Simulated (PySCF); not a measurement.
# GeH3 (SMILES [GeH3]): USVWN5/STO-6G

What is the energy change on altering one bond length of GeH3 at USVWN5/STO-6G? Input form: a Python script.

The results are computed with PySCF 2.14.0.

12 further runs of the same task are left out: 2 that didn't finish, 10 set aside as unsound or not needed.

## (1) The structure to begin with

GeH3: 4 atoms, total charge 0, spin state doublet. As SMILES, `[GeH3]`. The shape is that of a PBE0-D4/def2-TZVP optimisation.

Bond lengths: Ge1–H2 1.539 Å, Ge1–H3 1.539 Å, Ge1–H4 1.539 Å. Angles: H2–Ge1–H3 111.1°, H2–Ge1–H4 111.1°, H3–Ge1–H4 111.1°.

## (2) A single-point energy at USVWN5/STO-6G

Contents of calc.py:

```python
# [GeH3]
from pyscf import gto, dft

mol = gto.M(
    atom='''
Ge   0.214600  -0.125900  -0.249400
H    1.055000   0.109600   1.018300
H   -0.882800  -1.175900  -0.000100
H   -0.386800   1.192200  -0.768800
''',
    basis='sto-6g',
    spin=1,
    max_memory=1860,
    verbose=4,
)

mf = dft.UKS(mol)
mf.xc = 'svwn'
mf.conv_tol = 1e-10
mf.grids.level = 5
mf.kernel()
if not mf.converged:
    mf = mf.newton().run(mf.mo_coeff, mf.mo_occ)

etot = mf.e_tot
print('Final energy', etot)
```

The run is started by

```sh
$ OMP_NUM_THREADS=1 python calc.py
```

Log:

```text
PySCF version 2.14.0

[INPUT] num. atoms = 4
[INPUT] num. electrons = 35
[INPUT] charge = 0
[INPUT] spin (= nelec alpha-beta = 2S) = 1
[INPUT] symmetry False subgroup None
[INPUT] Mole.unit = angstrom
[INPUT] Symbol           X                Y                Z      unit          X                Y                Z       unit  Magmom
[INPUT]  1 Ge     0.214600000000  -0.125900000000  -0.249400000000 AA    0.405535226332  -0.237916519083  -0.471297695467 Bohr   0.0
[INPUT]  2 H      1.055000000000   0.109600000000   1.018300000000 AA    1.993661061416   0.207113983252   1.924308112645 Bohr   0.0
[INPUT]  3 H     -0.882800000000  -1.175900000000  -0.000100000000 AA   -1.668250222766  -2.222128949876  -0.000188972612 Bohr   0.0
[INPUT]  4 H     -0.386800000000   1.192200000000  -0.768800000000 AA   -0.730946064982   2.252931485706  -1.452821444566 Bohr   0.0

nuclear repulsion = 33.6320928610683
number of shells = 11
number of NR pGTOs = 126
number of NR cGTOs = 21
basis = sto-6g
ecp = {}

******** <class 'pyscf.dft.uks.UKS'> ********
method = UKS
initial guess = minao
damping factor = 0
level_shift factor = 0
DIIS = <class 'pyscf.scf.diis.CDIIS'>
diis_start_cycle = 1
diis_space = 8
diis_damp = 0
SCF conv_tol = 1e-10
SCF conv_tol_grad = None
SCF max_cycles = 50
direct_scf = True
direct_scf_tol = 1e-13
number electrons alpha = 18  beta = 17
XC library pyscf.dft.libxc version 7.0.0
    S. Lehtola, C. Steigemann, M. J.T. Oliveira, and M. A.L. Marques.,  SoftwareX 7, 1–5 (2018)
XC functionals = svwn
    P. A. M. Dirac.,  Math. Proc. Cambridge Philos. Soc. 26, 376 (1930)
    F. Bloch.,  Z. Phys. 57, 545 (1929)
    S. H. Vosko, L. Wilk, and M. Nusair.,  Can. J. Phys. 58, 1200 (1980)
radial grids:
    Treutler-Ahlrichs [JCP 102, 346 (1995); DOI:10.1063/1.469408] (M4) radial grids

becke partition: Becke, JCP 88, 2547 (1988); DOI:10.1063/1.454033
pruning grids: <function nwchem_prune>
grids dens level: 5
symmetrized grids: False
atomic radii adjust function: <function treutler_atomic_radii_adjust>
small_rho_cutoff = 0
Set gradient conv threshold to 1e-05
tot grids = 115360
init E= -2061.97419653125
[... the frontier-level lines of each cycle are left out ...]

cycle= 1 E= -2063.8227855895  delta_E= -1.85  |g|= 0.284  |ddm|= 1.53



cycle= 2 E= -2062.00345236349  delta_E= 1.82  |g|= 2.03  |ddm|= 2.72
cycle= 3 E= -2063.84193204347  delta_E= -1.84  |g|= 0.261  |ddm|= 2.18
cycle= 4 E= -2063.89488992428  delta_E= -0.053  |g|= 0.0432  |ddm|= 0.746
cycle= 5 E= -2063.89657190601  delta_E= -0.00168  |g|= 0.0246  |ddm|= 0.293
cycle= 6 E= -2063.89740139756  delta_E= -0.000829  |g|= 0.00292  |ddm|= 0.119
cycle= 7 E= -2063.89741126466  delta_E= -9.87e-06  |g|= 0.000206  |ddm|= 0.0107
cycle= 8 E= -2063.89741131499  delta_E= -5.03e-08  |g|= 8.89e-05  |ddm|= 0.00111
cycle= 9 E= -2063.89741132357  delta_E= -8.58e-09  |g|= 2.79e-05  |ddm|= 0.000245
cycle= 10 E= -2063.89741132446  delta_E= -8.94e-10  |g|= 6.87e-06  |ddm|= 0.00013
cycle= 11 E= -2063.89741132452  delta_E= -5.32e-11  |g|= 1.97e-07  |ddm|= 2.6e-05
Extra cycle  E= -2063.89741132451  delta_E= 9.09e-13  |g|= 2.68e-07  |ddm|= 1.86e-06
converged SCF energy = -2063.89741132451  <S^2> = 0.75108247  2S+1 = 2.0010822
Final energy -2063.8974113245145
```

Run time: 2.3 s. Hardware: 1 thread of Arm Neoverse V2, shared host; peak memory 0.14 GiB.

## (3) The distorted shape

Contents of calc.py:

```python
from pyscf import gto, dft

mol = gto.Mole()
mol.atom = [
    ('Ge', (0.046524, -0.172999, -0.502934)),
    ('H', (1.055000, 0.109600, 1.018300)),
    ('H', (-1.050876, -1.222999, -0.253634)),
    ('H', (-0.554876, 1.145101, -1.022334)),
]
mol.max_memory = 1860
mol.spin = 1
mol.verbose = 4
mol.basis = 'sto-6g'
mol.build()

calc0 = dft.UKS(mol)
calc0.xc = 'svwn'
calc0.grids.level = 5
calc0.conv_tol = 1e-10
calc0.kernel()
if not calc0.converged:
    calc0 = calc0.newton().run(calc0.mo_coeff, calc0.mo_occ)

e_tot = calc0.e_tot
print('E(%s) = %.9f' % ('SVWN5', e_tot))
```

The run is started by

```sh
$ OMP_NUM_THREADS=1 python calc.py
```

Log:

```text
PySCF version 2.14.0

[INPUT] num. atoms = 4
[INPUT] num. electrons = 35
[INPUT] charge = 0
[INPUT] spin (= nelec alpha-beta = 2S) = 1
[INPUT] symmetry False subgroup None
[INPUT] Mole.unit = angstrom
[INPUT] Symbol           X                Y                Z      unit          X                Y                Z       unit  Magmom
[INPUT]  1 Ge     0.046524000000  -0.172999000000  -0.502934000000 AA    0.087917618219  -0.326920729824  -0.950407518732 Bohr   0.0
[INPUT]  2 H      1.055000000000   0.109600000000   1.018300000000 AA    1.993661061416   0.207113983252   1.924308112645 Bohr   0.0
[INPUT]  3 H     -1.050876000000  -1.222999000000  -0.253634000000 AA   -1.985867830878  -2.311133160617  -0.479298795878 Bohr   0.0
[INPUT]  4 H     -0.554876000000   1.145101000000  -1.022334000000 AA   -1.048563673094   2.163927274966  -1.931931267831 Bohr   0.0

nuclear repulsion = 31.7597631386759
number of shells = 11
number of NR pGTOs = 126
number of NR cGTOs = 21
basis = sto-6g
ecp = {}

******** <class 'pyscf.dft.uks.UKS'> ********
method = UKS
initial guess = minao
damping factor = 0
level_shift factor = 0
DIIS = <class 'pyscf.scf.diis.CDIIS'>
diis_start_cycle = 1
diis_space = 8
diis_damp = 0
SCF conv_tol = 1e-10
SCF conv_tol_grad = None
SCF max_cycles = 50
direct_scf = True
direct_scf_tol = 1e-13
number electrons alpha = 18  beta = 17
XC library pyscf.dft.libxc version 7.0.0
    S. Lehtola, C. Steigemann, M. J.T. Oliveira, and M. A.L. Marques.,  SoftwareX 7, 1–5 (2018)
XC functionals = svwn
    P. A. M. Dirac.,  Math. Proc. Cambridge Philos. Soc. 26, 376 (1930)
    F. Bloch.,  Z. Phys. 57, 545 (1929)
    S. H. Vosko, L. Wilk, and M. Nusair.,  Can. J. Phys. 58, 1200 (1980)
radial grids:
    Treutler-Ahlrichs [JCP 102, 346 (1995); DOI:10.1063/1.469408] (M4) radial grids

becke partition: Becke, JCP 88, 2547 (1988); DOI:10.1063/1.454033
pruning grids: <function nwchem_prune>
grids dens level: 5
symmetrized grids: False
atomic radii adjust function: <function treutler_atomic_radii_adjust>
small_rho_cutoff = 0
Set gradient conv threshold to 1e-05
tot grids = 115360
init E= -2061.88660957885
[... the frontier-level lines of each cycle are left out ...]

cycle= 1 E= -2063.75183808561  delta_E= -1.87  |g|= 0.32  |ddm|= 1.52
cycle= 2 E= -2057.0139257015  delta_E= 6.74  |g|= 3.35  |ddm|= 3.98
cycle= 3 E= -2063.29802815675  delta_E= -6.28  |g|= 0.661  |ddm|= 3.57
cycle= 4 E= -2063.84227449643  delta_E= -0.544  |g|= 0.106  |ddm|= 1.69
cycle= 5 E= -2063.85234607879  delta_E= -0.0101  |g|= 0.0599  |ddm|= 0.244
cycle= 6 E= -2063.85641846443  delta_E= -0.00407  |g|= 0.0146  |ddm|= 0.188
cycle= 7 E= -2063.856599878  delta_E= -0.000181  |g|= 0.00805  |ddm|= 0.0819
cycle= 8 E= -2063.85666649201  delta_E= -6.66e-05  |g|= 0.0033  |ddm|= 0.0433
cycle= 9 E= -2063.85668060789  delta_E= -1.41e-05  |g|= 0.000715  |ddm|= 0.0168
cycle= 10 E= -2063.8566812616  delta_E= -6.54e-07  |g|= 2.22e-05  |ddm|= 0.00277
cycle= 11 E= -2063.85668126263  delta_E= -1.03e-09  |g|= 9e-06  |ddm|= 0.000171
cycle= 12 E= -2063.85668126277  delta_E= -1.41e-10  |g|= 1.23e-06  |ddm|= 5.82e-05
cycle= 13 E= -2063.85668126278  delta_E= -5.91e-12  |g|= 2.63e-07  |ddm|= 1.34e-05
Extra cycle  E= -2063.85668126277  delta_E= 2.73e-12  |g|= 1.99e-07  |ddm|= 2.77e-06
converged SCF energy = -2063.85668126277  <S^2> = 0.75118231  2S+1 = 2.001182
E(SVWN5) = -2063.856681263
```

Run time: 2.5 s. Hardware: 1 thread of Arm Neoverse V2, shared host; peak memory 0.14 GiB.

## (4) Summary of results

Level: USVWN5/STO-6G.

| quantity | value |
| --- | --- |
| first shape: total energy | -2063.89741 Eh |
| first shape: dipole moment | 0.14 D |
| first shape: HOMO energy (highest over α and β) | -1.80 eV |
| first shape: LUMO energy (lowest over α and β) | -1.01 eV |
| first shape: ⟨S²⟩ | 0.751 |
| distorted shape: total energy | -2063.85668 Eh |
| distorted shape: dipole moment | 0.21 D |
| distorted shape: HOMO energy (highest over α and β) | -1.61 eV |
| distorted shape: LUMO energy (lowest over α and β) | -1.02 eV |
| distorted shape: ⟨S²⟩ | 0.751 |
| energy change with the Ge1–H2 bond stretched from 1.539 to 1.847 Å | 1.108 eV |

With the Ge1–H2 bond stretched from 1.539 to 1.847 Å the energy rises by 1.11 eV (107 kJ/mol). The first shape isn't relaxed at this level, so the change isn't measured from a minimum. The minimal basis adds a large error of its own.
